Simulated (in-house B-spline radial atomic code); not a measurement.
# Bk⁵⁴⁺: ionisation energy by several methods

Which functional gets the ionisation energy of Bk⁵⁴⁺ right? Each run solves Bk⁵⁴⁺ and then the next ion ([Kr] 4d6).

Program: in-house B-spline radial atomic code version 1. Level of theory: scalar-relativistic (X2C), several functionals, spin-polarised; spherical all-electron atom at the radial basis limit. These are calculated values, not measurements, unless marked.

**1. The system**

| Property | Result |
| --- | --- |
| element | berkelium (Z = 97) |
| charge | +54 |
| electrons | 43 |
| configuration | [Kr] 4d7 |
| nucleus | Fermi, rms radius 5.815 fm |

Outer shells as boxes (Hund's rule):

[Kr] 4d7
```
[Kr] core
4d [↑↓][↑↓][↑ ][↑ ][↑ ]
```

Where spins are not typed, each open shell is filled with up spins first.

**2. RPBE, a GGA**

The run's settings:

```ini
Z = 97
electrons = 43.0
configuration = [Kr] 4d7
hamiltonian = x2c
method = rpbe,pbe
spin_polarised = True
nucleus = fermi
rms_radius = 5.815319278795736
mass_number = 247
atomic_mass = 247.070305889
speed_of_light = 137.035999084
```

On the command line:

```
$ python run_scf.py task.json out
```

One command runs all members of the session, one after another, from task.json.

From the run's result record (rounded, not every field):

```text
status: converged
scf [iteration, energy, orbital gradient]:
  - [1, -29780.5437241, 13.2]
  - [2, -29935.2818365, 1.99]
  - [3, -29940.3657719, 0.801]
  - [4, -29941.2002872, 0.323]
  - [5, -29941.3548299, 0.0616]
  - [6, -29941.361248, 0.000398]
  - [7, -29941.3612483, 7.74e-06]
  - [8, -29941.3612483, 2.41e-07]
energy [hartree]: {"total": -29941.3612483, "kinetic": 38362.7072789, "nuclear": -73898.622568, "coulomb": 6016.26249443, "xc": -421.708453651}
orbitals [hartree, bohr; first row names the columns]:
  - ["name", "occ", "eps", "<r>", "<r^2>", "<1/r>", "r_max"]
  - ["1s up", 1.0, -4934.3198, 0.011622, 0.00019747, 159.16, 0.0062503]
  - ["1s down", 1.0, -4934.3177, 0.011622, 0.00019746, 159.16, 0.0062503]
  - ["2s up", 1.0, -1025.6392, 0.051738, 0.0032488, 38.435, 0.044193]
  - ["2s down", 1.0, -1025.4626, 0.051734, 0.0032484, 38.439, 0.04419]
  - ["2p up", 3.0, -862.32972, 0.04904, 0.0029689, 26.649, 0.037601]
  - ["2p down", 3.0, -862.17765, 0.049035, 0.0029684, 26.652, 0.037596]
  - ["3s up", 1.0, -338.36829, 0.13459, 0.020882, 13.557, 0.1259]
  - ["3s down", 1.0, -338.28643, 0.13456, 0.020873, 13.557, 0.12591]
  - ["3p up", 3.0, -293.08498, 0.13888, 0.02248, 10.477, 0.12889]
  - ["3p down", 3.0, -292.99349, 0.13884, 0.022464, 10.478, 0.1289]
  - ["3d up", 5.0, -254.58884, 0.12746, 0.018919, 9.3644, 0.10586]
  - ["3d down", 5.0, -254.44161, 0.12745, 0.018913, 9.3637, 0.10591]
  - ["4s up", 1.0, -153.2582, 0.27424, 0.084914, 6.1686, 0.26994]
  - ["4s down", 1.0, -152.86264, 0.27429, 0.084951, 6.1673, 0.2699]
  - ["4p up", 3.0, -136.8997, 0.28913, 0.094916, 5.0843, 0.28506]
  - ["4p down", 3.0, -136.51273, 0.28928, 0.095016, 5.0807, 0.28505]
  - ["4d up", 5.0, -121.75147, 0.28962, 0.096096, 4.6083, 0.28205]
  - ["4d down", 2.0, -121.36116, 0.28981, 0.096234, 4.6059, 0.28207]
sum_r [bohr^k]: {"-1": 813.7984, "1": 7.109273, "2": 1.803061}
radius_at_0.001 [bohr]: 0.8199
radius_enclosing_fraction [bohr]: {"0.5": 0.1329, "0.9": 0.3421, "0.99": 0.488}
slater [hartree]:
  F0(4p up,4p up): 3.1004
  F2(4p up,4p up): 1.5955
  F0(4p up,4p down): 3.0996
  F2(4p up,4p down): 1.5951
  F0(4p up,4d up): 3.0933
  F2(4p up,4d up): 1.5684
  G1(4p up,4d up): 1.948
  G3(4p up,4d up): 1.2488
  F0(4p up,4d down): 3.0923
  F2(4p up,4d down): 1.5677
  F0(4p down,4p down): 3.0989
  F2(4p down,4p down): 1.5947
  F0(4p down,4d up): 3.0925
  F2(4p down,4d up): 1.5681
  F0(4p down,4d down): 3.0916
  F2(4p down,4d down): 1.5674
  G1(4p down,4d down): 1.9471
  G3(4p down,4d down): 1.2478
  F0(4d up,4d up): 3.097
  F2(4d up,4d up): 1.5672
  F4(4d up,4d up): 1.0682
  F0(4d up,4d down): 3.096
  F2(4d up,4d down): 1.5665
  F4(4d up,4d down): 1.0676
  F0(4d down,4d down): 3.0951
  F2(4d down,4d down): 1.5658
  F4(4d down,4d down): 1.067
ionisation_energy [hartree]: 122.774553
```

It took 0.2 s on 1 thread, shared host.

The run also solves the next ion with the same method; the record keeps the difference, ionisation_energy. radius_at_0.001 is where the density falls to 0.001 electrons per bohr³.

Radial density 4πr²n(r) and outer radial functions P(r) = rR(r):

```
r (bohr)      4πr²n  4p down  4d down
 0.00105      52.65   0.0257   0.0001
 0.00151      73.46   0.0421   0.0003
 0.00216      98.15   0.0689   0.0008
 0.00311      124.8   0.1140   0.0020
 0.00446      146.5   0.1865   0.0051
 0.00641      155.0   0.3010   0.0127
 0.00920      145.3   0.4691   0.0312
  0.0132      127.3   0.6893   0.0743
  0.0190      129.7   0.9188   0.1709
  0.0272      167.4   1.0213   0.3621
  0.0391      193.6   0.7692   0.6946
  0.0562      162.0  -0.0203   1.1261
  0.0806      156.0  -1.0531   1.3799
   0.116      175.3  -1.2980   0.9177
   0.166      98.43   0.0873  -0.4916
   0.239      76.04   1.9261  -1.9322
   0.343      54.39   1.9312  -1.8751
   0.492      7.295   0.6898  -0.7462
   0.706     0.1090   0.0759  -0.1013
    1.01  8.771e-05   0.0017  -0.0032
```

Clear maxima of the radial density (full grid of the record): 0.0064, 0.039, 0.12 bohr.

**3. LDA (PW92)**

Settings: those of step 2 with these lines changed.

```diff
@@ -4,3 +4,3 @@
 hamiltonian = x2c
-method = rpbe,pbe
+method = lda,pw
 spin_polarised = True
```

Result record:

```text
status: converged
iterations: 8
energy [hartree]: {"total": -29920.7622337, "kinetic": 38309.1335656, "nuclear": -73843.8974997, "coulomb": 6014.90675484, "xc": -400.905054529}
orbitals [hartree, bohr; first row names the columns]:
  - ["name", "occ", "eps", "<r>"]
  - ["1s up", 1.0, -4929.7688, 0.011635]
  - ["1s down", 1.0, -4929.7616, 0.011635]
  - ["2s up", 1.0, -1024.8, 0.051779]
  - ["2s down", 1.0, -1024.6275, 0.051776]
  - ["2p up", 3.0, -862.20105, 0.049049]
  - ["2p down", 3.0, -862.04846, 0.049045]
  - ["3s up", 1.0, -338.13716, 0.13472]
  - ["3s down", 1.0, -338.02238, 0.13469]
  - ["3p up", 3.0, -293.05708, 0.13896]
  - ["3p down", 3.0, -292.93427, 0.13892]
  - ["3d up", 5.0, -254.59347, 0.1275]
  - ["3d down", 5.0, -254.43447, 0.12748]
  - ["4s up", 1.0, -153.12488, 0.27433]
  - ["4s down", 1.0, -152.76183, 0.27437]
  - ["4p up", 3.0, -136.82222, 0.2892]
  - ["4p down", 3.0, -136.4663, 0.28932]
  - ["4d up", 5.0, -121.71792, 0.28959]
  - ["4d down", 2.0, -121.35922, 0.28973]
sum_r [bohr^k]: {"-1": 813.0721, "1": 7.110702, "2": 1.803869}
ionisation_energy [hartree]: 122.779268
```

Run time: 0.16 s. Hardware: 1 thread, shared host.

**4. PBEsol, a GGA**

Settings: those of step 3 with these lines changed.

```diff
@@ -4,3 +4,3 @@
 hamiltonian = x2c
-method = lda,pw
+method = pbesol
 spin_polarised = True
```

Result record:

```text
status: converged
iterations: 8
energy [hartree]: {"total": -29931.3949655, "kinetic": 38338.4921688, "nuclear": -73873.8620073, "coulomb": 6015.6184144, "xc": -411.643541459}
orbitals [hartree, bohr; first row names the columns]:
  - ["name", "occ", "eps", "<r>"]
  - ["1s up", 1.0, -4932.2515, 0.011628]
  - ["1s down", 1.0, -4932.2472, 0.011628]
  - ["2s up", 1.0, -1025.2402, 0.051756]
  - ["2s down", 1.0, -1025.0651, 0.051753]
  - ["2p up", 3.0, -862.24557, 0.049044]
  - ["2p down", 3.0, -862.09299, 0.04904]
  - ["3s up", 1.0, -338.25284, 0.13464]
  - ["3s down", 1.0, -338.15614, 0.13462]
  - ["3p up", 3.0, -293.05938, 0.13892]
  - ["3p down", 3.0, -292.95375, 0.13888]
  - ["3d up", 5.0, -254.57683, 0.12748]
  - ["3d down", 5.0, -254.42413, 0.12746]
  - ["4s up", 1.0, -153.19316, 0.27429]
  - ["4s down", 1.0, -152.81023, 0.27432]
  - ["4p up", 3.0, -136.85972, 0.28916]
  - ["4p down", 3.0, -136.48416, 0.28928]
  - ["4d up", 5.0, -121.72991, 0.2896]
  - ["4d down", 2.0, -121.3511, 0.28976]
sum_r [bohr^k]: {"-1": 813.4712, "1": 7.10986, "2": 1.803341}
ionisation_energy [hartree]: 122.767046
```

Run time: 0.17 s. Hardware: 1 thread, shared host.

**5. All methods side by side**

| method | rung | total energy (hartree) | ΔSCF (eV) | −ε highest (eV) | ΔSCF less tabulated (eV) |
| --- | --- | --- | --- | --- | --- |
| LDA (PW92) | LDA | -29920.7622 | 3340.99 | 3302.35 (4d down) | +25.99 |
| RPBE | GGA | -29941.3612 | 3340.87 | 3302.41 (4d down) | +25.87 |
| PBEsol | GGA | -29931.3950 | 3340.66 | 3302.13 (4d down) | +25.66 |

**Reading.** Against the tabulated ionisation energy, 3315 ± 5 eV (tabulated theoretical; NIST Atomic Spectra Database), the best here is PBEsol (+25.66 eV) and the worst LDA (PW92) (+25.99 eV, or 0.78 %). All methods miss on the same side by much the same amount, which points to something that they share, not to the functionals. Spin-orbit coupling is left out. Open shells are averaged spherically here, while tables refer to the lowest levels.

Members of this set that are not shown: 4 used exact exchange with fractional occupations of an open shell, which is unsound here.

What each method cost (CPU seconds, one thread, shared host; runs marked * also made radial tables):

| method | CPU time | miss (eV) |
| --- | --- | --- |
| LDA (PW92) | 0.15 s | +25.99 |
| PBEsol | 0.17 s | +25.66 |
| RPBE* | 0.2 s | +25.87 |
